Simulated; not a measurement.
# MgS (F-43m): how far a G0W0 gap depends on its settings

Aim: test how the G0W0 gap of MgS, database structure moves with the number of bands, the screening cutoff and the other choices.

Code: an electronic-structure code. G0W0, plane waves. (Simulation; spin polarisation is off.)

1 further run of the same task is left out (it didn't finish). Runs told in other sessions of the task aren't counted.

## (1) The structure to begin with

The cell was relaxed beforehand with r2SCAN.

It is cubic, F-43m (No. 216); conventional cell a = 5.662 Å, 22.69 Å³ an atom. Around Mg lie 4 S at 2.45 Å; around S lie 4 Mg at 2.45 Å.

Coordinates:

```cif
data_structure
_symmetry_space_group_name_H-M 'F-43m'
_symmetry_Int_Tables_number 216
_cell_length_a 5.6617
_cell_length_b 5.6617
_cell_length_c 5.6617
_cell_angle_alpha 90.000
_cell_angle_beta 90.000
_cell_angle_gamma 90.000
_cell_volume 181.49
loop_
_atom_site_label
_atom_site_type_symbol
_atom_site_symmetry_multiplicity
_atom_site_Wyckoff_symbol
_atom_site_fract_x
_atom_site_fract_y
_atom_site_fract_z
_atom_site_occupancy
Mg1 Mg 4 a 0.00000 0.00000 0.00000 1
S1 S 4 c 0.25000 0.25000 0.25000 1
```

## (2) From LDA, 25 empty bands, 100 eV

input.yaml reads:

```yaml
crystal:
  lattice:
    - [0.0, 2.8308747668, 2.8308747668]
    - [2.8308747668, 0.0, 2.8308747668]
    - [2.8308747668, 2.8308747668, 0.0]
  atoms:
    - { symbol: Mg, position: [0.0, 0.0, 0.0] }
    - { symbol: S, position: [0.75, 0.75, 0.75] }
kpoints:
  mp_grid: { grid: [4, 4, 4] }
hamiltonian:
  xc: lda
scf:
  occupations: { method: fixed }
gw:
  n_empty_bands: 25
  ecut_chi: 100
  qp_bands: [v1, c1]
  qp_kpoints: band_edges
  screening: { model: contour_deformation }
```

Started as:

```sh
dft run input.yaml --threads 4 --pin off --max-ram 4608MiB --backend cpu --events-out ev --progress --plain --runs-dir out
```

What it wrote (excerpt; [...] marks lines left out):

```text
Warning: RAYON_NUM_THREADS=4 ignored (pool sized by the plan → 4); use --threads N
[...]
Pseudopotentials: kind: paw
Pseudopotential: Mg, paw, valence charge 10, recommended cutoff 420 eV (normal), Mg.paw
Pseudopotential: S, paw, valence charge 6, recommended cutoff 420 eV (normal), S.paw
Functional definition: SPW92
[...]
Crystal: 2 atoms, lattice volume = 45.372 Å³
Basis set: ecut = 420 eV, 893 PW (Γ)
Bands: 12, of which v1, the nominal top of the filled ones, is band 8 counted from 1 (7 counted from 0)
Symmetry: 24 space group operations
Space group: F-43m (ITA 216), of the structure as read, at distance tolerance 3.6e-5 Å
k-points: 8 of 64 (time reversal used)
[...]
SCF iter   1: F=—  HF=-2773.984325 eV  |F-HF|=—  |Δ(HF+E_count)|=         —  Δρ=5.68e-3  dr2=9.47e-3  ethr=1.77e-3  ⟨swp⟩=5.0  Hψ=517  notcnv=0  defer=12
[...]
SCF iter   6: F=-2773.977331 eV  HF=-2773.977331 eV  |F-HF|=8.41e-11  |Δ(HF+E_count)|=   4.39e-8  Δρ=3.09e-6  dr2=3.19e-9  ethr=6.25e-10  ⟨swp⟩=5.2  Hψ=414  notcnv=0
[...]
NSCF: frozen V_eff on 8 k-points
G₀W₀ screening: q 1/8
G₀W₀ screening: q 2/8 (q-point 5)
G₀W₀ screening: q 3/8 (q-point 6)
G₀W₀ screening: q 4/8 (q-point 2)
G₀W₀ screening: q 5/8 (q-point 4)
G₀W₀ screening: q 6/8 (q-point 8)
G₀W₀ screening: q 7/8 (q-point 3)
G₀W₀ screening: q 8/8 (q-point 7)
G₀W₀ self-energy: k 1/5
G₀W₀ self-energy: k 2/5
G₀W₀ self-energy: k 3/5
G₀W₀ self-energy: k 4/5
G₀W₀ self-energy: k 5/5
NSCF: frozen V_eff on 1 k-points
[...]
  gw.qp_kpoints: band_edges: 5 of 8 stored k-points solved, in 1 pass; an edge of the gap read off the rows below is read off those points alone
    valence top: of the k-points left out ik 3 came nearest to being solved in a further pass, in band 8 (counted from 1, as in the quasiparticle table): it holds the edge there only if its correction is more favourable than any solved in that band by at least 0.583 eV; those differ by 0.145 eV
    conduction bottom: of the k-points left out ik 3 came nearest to being solved in a further pass, in band 9 (counted from 1, as in the quasiparticle table): it holds the edge there only if its correction is more favourable than any solved in that band by at least 1.619 eV; those differ [...]
    ik  band        ε_KS         Σx   Σc(E_QP)       V_xc       Z   E_QP_lin       E_QP  E_QP is
     0     8      2.9326   -18.1363     2.5954   -15.0334  0.7653     2.4215     2.4251  root
     0     9      6.1087    -6.5274    -3.3685   -10.9099  0.8075     7.1352     7.1227  root
     1     8      2.7553   -18.0623     2.6328   -14.8988  0.7640     2.2205     2.2245  root
     1     9      7.6493    -6.6049    -3.5151   -11.2530  0.8010     8.7999     8.7823  root
     2     8      2.5994   -18.0400     2.6810   -14.8054  0.7626     2.0412     2.0458  root
     2     9      7.7834    -5.7683    -3.5298   -10.5020  0.8071     9.0068     8.9872  root
     5     8      2.5782   -17.9806     2.6684   -14.7590  0.7628     2.0204     2.0250  root
     5     9      9.0739    -4.9825    -3.7313    -9.9264  0.8005    10.3097    10.2865  root
     6     8      1.8770   -17.5685     2.8452   -14.0706  0.7570     1.2171     1.2242  root
     6     9      6.5795    -4.0322    -3.2701    -8.1789  0.8131     7.4655     7.4560  root
```

Run time: 2.2 s. Hardware: 4 threads of Intel Xeon Platinum 8488C (Sapphire Rapids), shared host; peak memory 0.35 GiB.

With 25 empty bands and 100 eV for the screening, the 4×4×4 mesh shows 3.18 eV for LDA and 4.70 eV for the quasiparticles (+1.52 eV). The renormalisation factors Z of the two edge bands lie between 0.76 and 0.81.

## (3) From PBE, 60 empty bands, 80 eV, plasmon_pole_fit_frequency 5

input.yaml, as its differences from that of step 2:

```diff
@@ -11,3 +11,3 @@
 hamiltonian:
-  xc: lda
+  xc: pbe
 scf:
@@ -15,6 +15,7 @@
 gw:
-  n_empty_bands: 25
-  ecut_chi: 100
+  n_empty_bands: 60
+  ecut_chi: 80
   qp_bands: [v1, c1]
   qp_kpoints: band_edges
-  screening: { model: contour_deformation }
+  screening: { model: godby_needs }
+  plasmon_pole_fit_frequency: 5
```

Started as:

```sh
dft run input.yaml --threads 4 --pin off --max-ram 4608MiB --backend cpu --events-out ev --progress --plain --runs-dir out
```

What it wrote:

```text
Warning: RAYON_NUM_THREADS=4 ignored (pool sized by the plan → 4); use --threads N
Engine: dft, x86_64-unknown-linux-gnu
[... 3 set-up lines as earlier in the session ...]
Functional definition: PBE
  parameter kappa = 0.804
  parameter beta = 0.06672455060314922
  exchange = pbe_x(kappa = kappa, mu = beta*pi^2/3)
  correlation = pbe_c(beta = beta)
Crystal: 2 atoms, lattice volume = 45.372 Å³
Basis set: ecut = 420 eV, 893 PW (Γ)
Bands: 12, of which v1, the nominal top of the filled ones, is band 8 counted from 1 (7 counted from 0)
[... 2 set-up lines as earlier in the session ...]
k-points: 8 of 64 (time reversal used)
Non-local potential: Mg, projectors of the file, l = 0: 3, l = 1: 2, l = 2: 1
Non-local potential: S, projectors of the file, l = 0: 2, l = 1: 2, l = 2: 2
PAW form: soft (Blöchl's): semilocal exchange-correlation on the pseudo side does not see the compensation charge
PAW one-centre angular grid: Mg, 110 points (default); XC on 64 Gauss nodes
PAW one-centre angular grid: S, 110 points (default); XC on 64 Gauss nodes
Initial density: superposition of atomic densities (neutral atoms: chi_scale 0, normalization atom), corrected by the library's trained network
Initial wavefunctions: pseudopotential atomic-orbital guess
Functional: x = pbe(κ = 0.804, μ = 0.2195149727645171), c = pbe(β = 0.06672455060314922)
SCF iter   1: F=—  HF=-2828.704269 eV  |F-HF|=—  |Δ(HF+E_count)|=         —  Δρ=6.67e-4  dr2=2.78e-4  ethr=1.77e-3  ⟨swp⟩=5.2  Hψ=518  notcnv=0  defer=13
preconditioner: auto → none  [insulator: Δε(μ)=3.460 eV  Ē_g=11.121 eV  n_scr=14 (ndim 8)  ℏωp=15.6 eV  f_vac=0.016  ε∞_Penn≈3.0]
SCF iter   2: F=—  HF=-2828.703558 eV  |F-HF|=—  |Δ(HF+E_count)|=   7.11e-4  Δρ=3.79e-4  dr2=8.42e-5  ethr=1.73e-6  ⟨swp⟩=2.8  Hψ=235  notcnv=0  defer=13
SCF iter   3: F=—  HF=-2828.703540 eV  |F-HF|=—  |Δ(HF+E_count)|=   1.76e-5  Δρ=1.78e-4  dr2=1.32e-5  ethr=5.26e-7  ⟨swp⟩=2.0  Hψ=116  notcnv=0  defer=12
SCF iter   4: F=—  HF=-2828.703562 eV  |F-HF|=—  |Δ(HF+E_count)|=   2.18e-5  Δρ=7.41e-5  dr2=2.92e-6  ethr=8.27e-8  ⟨swp⟩=3.0  Hψ=165  notcnv=0  defer=15
SCF iter   5: F=—  HF=-2828.703562 eV  |F-HF|=—  |Δ(HF+E_count)|=   2.54e-7  Δρ=4.31e-5  dr2=1.07e-6  ethr=1.83e-8  ⟨swp⟩=1.8  Hψ=104  notcnv=0  defer=15
SCF iter   6: F=-2828.703561 eV  HF=-2828.703561 eV  |F-HF|=5.69e-8  |Δ(HF+E_count)|=   3.28e-7  Δρ=1.28e-5  dr2=8.62e-8  ethr=6.25e-10  ⟨swp⟩=4.9  Hψ=444  notcnv=0
SCF 1 converged in 6 iterations: F = -2828.703561 eV  dr2 = 8.62e-8
NSCF: frozen V_eff on 8 k-points
G₀W₀ screening: q 1/8
G₀W₀ screening: q 2/8 (q-point 5)
G₀W₀ screening: q 3/8 (q-point 6)
G₀W₀ screening: q 4/8 (q-point 2)
G₀W₀ screening: q 5/8 (q-point 4)
G₀W₀ screening: q 6/8 (q-point 8)
G₀W₀ screening: q 7/8 (q-point 3)
G₀W₀ screening: q 8/8 (q-point 7)
G₀W₀ self-energy: k 1/5
G₀W₀ self-energy: k 2/5
G₀W₀ self-energy: k 3/5
G₀W₀ self-energy: k 4/5
G₀W₀ self-energy: k 5/5
NSCF: frozen V_eff on 1 k-points
SCF converged after 6 iterations
Free energy (F): -2828.703561 eV
Harris-Foulkes:  -2828.703561 eV  (|F-HF|=5.69e-8)
Internal energy: -2828.703561 eV  (E = F + TS)
E sigma→0 (E₀):  -2828.703561 eV
Fermi energy:    3.143423 eV
--- Per-component energies (eV) ---
  E_band       = -369.797988
  E_kinetic    = 184.211746
  E_local      = -1884.057313  (includes V_loc(G=0)·N_el)
  E_nonlocal   = 123.572447
  E_hartree    = 682.751972
  E_xc         = -127.130028
  E_vxc        = -126.142881  (∫ρ·V_xc dr)
  E_paw        = -892.744844  (= ΣΔE_a)
  E_vpaw       = -32.885392  (= ΣTr[D̂ρ^β])
  E_aug_tail   = -0.000003  (compensation charges beyond the density's cutoff)
  E_ewald      = -915.307539
  E_smearing   = -0.000000  (= −TS)
  E_closure    = 0.000000  (closes the sum)
  Σ components = -2828.703561   (vs F -2828.703561, Δ=0.00e0)
--- Band table (eV; the first three rows and the last of 8) ---
  k-point 0: bands = ["-70.6423", "-37.3967", "-37.3967", "-37.3967", "-8.1223", "3.1434", "3.1434", "3.1434", "6.6054", "11.0705", "11.0705", "11.0705"]
  k-point 1: bands = ["-70.6423", "-37.3980", "-37.3969", "-37.3969", "-7.8063", "1.2952", "2.9710", "2.9710", "8.1169", "10.9226", "11.2832", "11.2832"]
  k-point 2: bands = ["-70.6423", "-37.3993", "-37.3971", "-37.3971", "-7.4361", "0.0195", "2.8186", "2.8186", "8.2564", "10.7597", "10.7597", "11.7486"]
  k-point 7: bands = ["-70.6422", "-37.3988", "-37.3982", "-37.3977", "-7.2057", "0.8499", "1.3172", "1.8250", "8.6695", "11.0503", "11.3195", "11.6713"]
--- G₀W₀: ω_p = 5.0000 eV, 64 q-points, 60 empty bands' worth ---
  eigenvalues of the whole cell's RPA ε∞ on this k-mesh (on a slab, of 1 + 4πα/V) = 4.0733, 4.0733, 4.0733; static W/v taken at q = 0 is 0.245499
  GN-PPA: 54500/344845 pairs with Re ω̃² < 0 across q-mesh
  gw.qp_kpoints: band_edges: 5 of 8 stored k-points solved, in 1 pass; an edge of the gap read off the rows below is read off those points alone
    valence top: of the k-points left out ik 3 came nearest to being solved in a further pass, in band 8 (counted from 1, as in the quasiparticle table): it holds the edge there only if its correction is more favourable than any solved in that band by at least 0.565 eV; those differ by 0.149 eV
    conduction bottom: of the k-points left out ik 3 came nearest to being solved in a further pass, in band 9 (counted from 1, as in the quasiparticle table): it holds the edge there only if its correction is more favourable than any solved in that band by at least 1.579 eV; those differ by 0.290 eV
    ik  band        ε_KS         Σx   Σc(E_QP)       V_xc       Z   E_QP_lin       E_QP  E_QP is
     0     8      3.1434   -18.1745     2.4921   -14.8965  0.7602     2.3504     2.3576  root
     0     9      6.6054    -6.3490    -3.3818   -10.3370  0.8012     7.2150     7.2115  root
     1     8      2.9710   -18.1036     2.5333   -14.7608  0.7592     2.1538     2.1616  root
     1     9      8.1169    -6.4459    -3.5579   -10.7199  0.7951     8.8384     8.8330  root
     2     8      2.8186   -18.0804     2.5835   -14.6649  0.7580     1.9781     1.9867  root
     2     9      8.2564    -5.6699    -3.5733   -10.0108  0.8004     9.0300     9.0239  root
     5     8      2.7989   -18.0255     2.5729   -14.6202  0.7582     1.9580     1.9665  root
     5     9      9.5155    -4.8648    -3.7721    -9.4115  0.7942    10.2963    10.2900  root
     6     8      2.1163   -17.6245     2.7626   -13.9273  0.7537     1.1713     1.1818  root
     6     9      7.0236    -3.9759    -3.2569    -7.7176  0.8062     7.5107     7.5084  root
```

Wall time 2.8 s (4 threads of Intel Xeon Platinum 8488C (Sapphire Rapids), shared host); peak memory 0.4 GiB.

With 60 empty bands and 80 eV for the screening, the 4×4×4 mesh shows 3.46 eV for PBE and 4.85 eV for the quasiparticles (+1.39 eV). The renormalisation factors Z of the two edge bands lie between 0.75 and 0.81.

## (4) From LDA, 30 empty bands, 40 eV

input.yaml, as its differences from that of step 3:

```diff
@@ -11,3 +11,3 @@
 hamiltonian:
-  xc: pbe
+  xc: lda
 scf:
@@ -15,7 +15,6 @@
 gw:
-  n_empty_bands: 60
-  ecut_chi: 80
+  n_empty_bands: 30
+  ecut_chi: 40
   qp_bands: [v1, c1]
   qp_kpoints: band_edges
-  screening: { model: godby_needs }
-  plasmon_pole_fit_frequency: 5
+  screening: { model: contour_deformation }
```

Started as:

```sh
dft run input.yaml --threads 4 --pin off --max-ram 4608MiB --backend cpu --events-out ev --progress --plain --runs-dir out
```

What it wrote (excerpt; [...] marks lines left out):

```text
Warning: RAYON_NUM_THREADS=4 ignored (pool sized by the plan → 4); use --threads N
[...]
[... 4 set-up lines as earlier in the session ...]
[...]
Crystal: 2 atoms, lattice volume = 45.372 Å³
Basis set: ecut = 420 eV, 893 PW (Γ)
Bands: 12, of which v1, the nominal top of the filled ones, is band 8 counted from 1 (7 counted from 0)
[... 2 set-up lines as earlier in the session ...]
k-points: 8 of 64 (time reversal used)
[...]
SCF iter   1: F=—  HF=-2773.984325 eV  |F-HF|=—  |Δ(HF+E_count)|=         —  Δρ=5.68e-3  dr2=9.47e-3  ethr=1.77e-3  ⟨swp⟩=5.0  Hψ=517  notcnv=0  defer=12
[...]
    ik  band        ε_KS         Σx   Σc(E_QP)       V_xc       Z   E_QP_lin       E_QP  E_QP is
     0     8      2.9326   -18.1363     2.6318   -15.0334  0.7723     2.4583     2.4615  root
     0     9      6.1087    -6.5274    -3.4658   -10.9099  0.8097     7.0358     7.0254  root
     1     8      2.7553   -18.0623     2.6625   -14.8988  0.7709     2.2507     2.2543  root
     1     9      7.6493    -6.6049    -3.5962   -11.2530  0.8027     8.7165     8.7012  root
     2     8      2.5994   -18.0400     2.7060   -14.8054  0.7694     2.0666     2.0707  root
     2     9      7.7834    -5.7683    -3.6276   -10.5020  0.8076     8.9060     8.8894  root
     5     8      2.5782   -17.9806     2.6918   -14.7590  0.7695     2.0442     2.0484  root
     5     9      9.0739    -4.9825    -3.8324    -9.9264  0.8002    10.2050    10.1855  root
     6     8      1.8770   -17.5685     2.8492   -14.0706  0.7630     1.2212     1.2282  root
     6     9      6.5795    -4.0322    -3.3756    -8.1789  0.8124     7.3579     7.3505  root
```

Wall time 2 s (4 threads of Intel Xeon Platinum 8488C (Sapphire Rapids), shared host); peak memory 0.32 GiB.

With 30 empty bands and 40 eV for the screening, the 4×4×4 mesh shows 3.18 eV for LDA and 4.56 eV for the quasiparticles (+1.38 eV). The renormalisation factors Z of the two edge bands lie between 0.76 and 0.81.

## (5) From LDA, 45 empty bands, 120 eV

input.yaml, as its differences from that of step 4:

```diff
@@ -15,4 +15,4 @@
 gw:
-  n_empty_bands: 30
-  ecut_chi: 40
+  n_empty_bands: 45
+  ecut_chi: 120
   qp_bands: [v1, c1]
```

Started as:

```sh
dft run input.yaml --threads 4 --pin off --max-ram 4608MiB --backend cpu --events-out ev --progress --plain --runs-dir out
```

What it wrote:

```text
Warning: RAYON_NUM_THREADS=4 ignored (pool sized by the plan → 4); use --threads N
[... 5 set-up lines as earlier in the session ...]
  exchange = slater_x
  correlation = pw_c
Crystal: 2 atoms, lattice volume = 45.372 Å³
Basis set: ecut = 420 eV, 893 PW (Γ)
Bands: 12, of which v1, the nominal top of the filled ones, is band 8 counted from 1 (7 counted from 0)
[... 2 set-up lines as earlier in the session ...]
k-points: 8 of 64 (time reversal used)
[... 3 set-up lines as earlier in the session ...]
PAW frozen core: Mg, regenerated for the run's functional, and the local potential with it (the file was generated under x = pbe(κ = 0.804, μ = 0.2195149727645171), c = pbe(β = 0.06672455060314922))
PAW frozen core: S, regenerated for the run's functional, and the local potential with it (the file was generated under x = pbe(κ = 0.804, μ = 0.2195149727645171), c = pbe(β = 0.06672455060314922))
[... 4 set-up lines as earlier in the session ...]
Functional: x = slater, c = lda
SCF iter   1: F=—  HF=-2773.984325 eV  |F-HF|=—  |Δ(HF+E_count)|=         —  Δρ=5.68e-3  dr2=9.47e-3  ethr=1.77e-3  ⟨swp⟩=5.0  Hψ=517  notcnv=0  defer=12
preconditioner: auto → none  [insulator: Δε(μ)=3.128 eV  Ē_g=10.893 eV  n_scr=14 (ndim 8)  ℏωp=15.6 eV  f_vac=0.016  ε∞_Penn≈3.0]
SCF iter   2: F=—  HF=-2773.977974 eV  |F-HF|=—  |Δ(HF+E_count)|=   6.35e-3  Δρ=2.30e-3  dr2=1.24e-3  ethr=5.92e-5  ⟨swp⟩=2.9  Hψ=242  notcnv=0  defer=13
SCF iter   3: F=—  HF=-2773.977343 eV  |F-HF|=—  |Δ(HF+E_count)|=   6.32e-4  Δρ=3.35e-4  dr2=3.94e-5  ethr=7.77e-6  ⟨swp⟩=2.0  Hψ=179  notcnv=0  defer=13
SCF iter   4: F=—  HF=-2773.977332 eV  |F-HF|=—  |Δ(HF+E_count)|=   1.08e-5  Δρ=8.82e-5  dr2=2.61e-6  ethr=2.46e-7  ⟨swp⟩=2.6  Hψ=146  notcnv=0  defer=6
SCF iter   5: F=—  HF=-2773.977331 eV  |F-HF|=—  |Δ(HF+E_count)|=   7.53e-7  Δρ=1.57e-5  dr2=1.84e-7  ethr=1.63e-8  ⟨swp⟩=2.0  Hψ=128  notcnv=0  defer=4
SCF iter   6: F=-2773.977331 eV  HF=-2773.977331 eV  |F-HF|=8.41e-11  |Δ(HF+E_count)|=   4.39e-8  Δρ=3.09e-6  dr2=3.19e-9  ethr=6.25e-10  ⟨swp⟩=5.2  Hψ=414  notcnv=0
SCF 1 converged in 6 iterations: F = -2773.977331 eV  dr2 = 3.19e-9
NSCF: frozen V_eff on 8 k-points
G₀W₀ screening: q 1/8
G₀W₀ screening: q 2/8 (q-point 5)
G₀W₀ screening: q 3/8 (q-point 6)
G₀W₀ screening: q 4/8 (q-point 2)
G₀W₀ screening: q 5/8 (q-point 4)
G₀W₀ screening: q 6/8 (q-point 8)
G₀W₀ screening: q 7/8 (q-point 3)
G₀W₀ screening: q 8/8 (q-point 7)
G₀W₀ self-energy: k 1/5
G₀W₀ self-energy: k 2/5
G₀W₀ self-energy: k 3/5
G₀W₀ self-energy: k 4/5
G₀W₀ self-energy: k 5/5
NSCF: frozen V_eff on 1 k-points
SCF converged after 6 iterations
Free energy (F): -2773.977331 eV
Harris-Foulkes:  -2773.977331 eV  (|F-HF|=8.41e-11)
Internal energy: -2773.977331 eV  (E = F + TS)
E sigma→0 (E₀):  -2773.977331 eV
Fermi energy:    2.932628 eV
--- Per-component energies (eV) ---
  E_band       = -371.906220
  E_kinetic    = 184.445808
  E_local      = -1884.405431  (includes V_loc(G=0)·N_el)
  E_nonlocal   = 125.421251
  E_hartree    = 681.402394
  E_xc         = -125.741259
  E_vxc        = -126.072388  (∫ρ·V_xc dr)
  E_paw        = -840.096231  (= ΣΔE_a)
  E_vpaw       = -34.100354  (= ΣTr[D̂ρ^β])
  E_aug_tail   = -0.000001  (compensation charges beyond the density's cutoff)
  E_ewald      = -915.307539
  E_core_change = 0.303677  (= ΣΔE_core)
  E_smearing   = -0.000000  (= −TS)
  E_closure    = 0.000000  (closes the sum)
  Σ components = -2773.977331   (vs F -2773.977331, Δ=0.00e0)
--- Band table (eV; the first three rows and the last of 8) ---
  k-point 0: bands = ["-70.1659", "-37.5934", "-37.5934", "-37.5934", "-8.3209", "2.9326", "2.9326", "2.9326", "6.1087", "10.6645", "10.6645", "10.6645"]
  k-point 1: bands = ["-70.1658", "-37.5947", "-37.5936", "-37.5936", "-7.9972", "1.0179", "2.7553", "2.7553", "7.6493", "10.4983", "10.8826", "10.8826"]
  k-point 2: bands = ["-70.1658", "-37.5960", "-37.5938", "-37.5938", "-7.6160", "-0.2801", "2.5994", "2.5994", "7.7834", "10.3625", "10.3625", "11.2945"]
  k-point 7: bands = ["-70.1657", "-37.5954", "-37.5949", "-37.5943", "-7.3793", "0.5711", "1.0495", "1.5644", "8.2650", "10.6419", "10.8986", "11.2261"]
--- G₀W₀: contour deformation, 6 samples at zero and on the imaginary axis and 2 off it, 64 q-points, 45 empty bands' worth ---
  eigenvalues of the whole cell's RPA ε∞ on this k-mesh (on a slab, of 1 + 4πα/V) = 4.3847, 4.3847, 4.3847; static W/v taken at q = 0 is 0.228067
  bands read: the sum over 53 bands ends inside a degenerate multiplet in 3 slots, whose members it reads at an even weight; the widest, k=0: bands 52 to 54 (counted from 1) at 2/3 each
  gw.qp_kpoints: band_edges: 5 of 8 stored k-points solved, in 1 pass; an edge of the gap read off the rows below is read off those points alone
    valence top: of the k-points left out ik 3 came nearest to being solved in a further pass, in band 8 (counted from 1, as in the quasiparticle table): it holds the edge there only if its correction is more favourable than any solved in that band by at least 0.583 eV; those differ by 0.120 eV
    conduction bottom: of the k-points left out ik 3 came nearest to being solved in a further pass, in band 9 (counted from 1, as in the quasiparticle table): it holds the edge there only if its correction is more favourable than any solved in that band by at least 1.628 eV; those differ by 0.294 eV
    ik  band        ε_KS         Σx   Σc(E_QP)       V_xc       Z   E_QP_lin       E_QP  E_QP is
     0     8      2.9326   -18.1363     2.4009   -15.0334  0.7634     2.2235     2.2306  root
     0     9      6.1087    -6.5274    -3.5179   -10.9099  0.8062     6.9821     6.9733  root
     1     8      2.7553   -18.0623     2.4427   -14.8988  0.7622     2.0268     2.0345  root
     1     9      7.6493    -6.6049    -3.6860   -11.2530  0.7994     8.6237     8.6114  root
     2     8      2.5994   -18.0400     2.4944   -14.8054  0.7609     1.8509     1.8592  root
     2     9      7.7834    -5.7683    -3.7066   -10.5020  0.8055     8.8243     8.8104  root
     5     8      2.5782   -17.9806     2.4826   -14.7590  0.7610     1.8310     1.8392  root
     5     9      9.0739    -4.9825    -3.9146    -9.9264  0.7987    10.1195    10.1033  root
     6     8      1.8770   -17.5685     2.6757   -14.0706  0.7556     1.0433     1.0548  root
     6     9      6.5795    -4.0322    -3.4110    -8.1789  0.8119     7.3217     7.3152  root
```

Run time: 3.3 s. Hardware: 4 threads of Intel Xeon Platinum 8488C (Sapphire Rapids), shared host; peak memory 0.37 GiB.

With 45 empty bands and 120 eV for the screening, the 4×4×4 mesh shows 3.18 eV for LDA and 4.74 eV for the quasiparticles (+1.56 eV). The renormalisation factors Z of the two edge bands lie between 0.76 and 0.81.

## (6) Results

```
start  potentials   frequencies  empty bands  cutoff (eV)   mesh  Kohn-Sham gap (eV)  G0W0 gap (eV)
  LDA         PAW          full           25          100  4×4×4                3.18           4.70
  PBE         PAW  pole at 5 eV           60           80  4×4×4                3.46           4.85
  LDA         PAW          full           30           40  4×4×4                3.18           4.56
  LDA         PAW          full           45          120  4×4×4                3.18           4.74
```

Gaps are those on each run's own mesh.

Over the runs in the table the G0W0 gap on the mesh spans 4.56 to 4.85 eV, and the shift from the starting levels +1.39 to +1.57 eV; where more than one setting differs between two runs, no single one explains their difference. G0W0 here is at a finite number of bands, screening cutoff and k mesh, not at the basis limit.
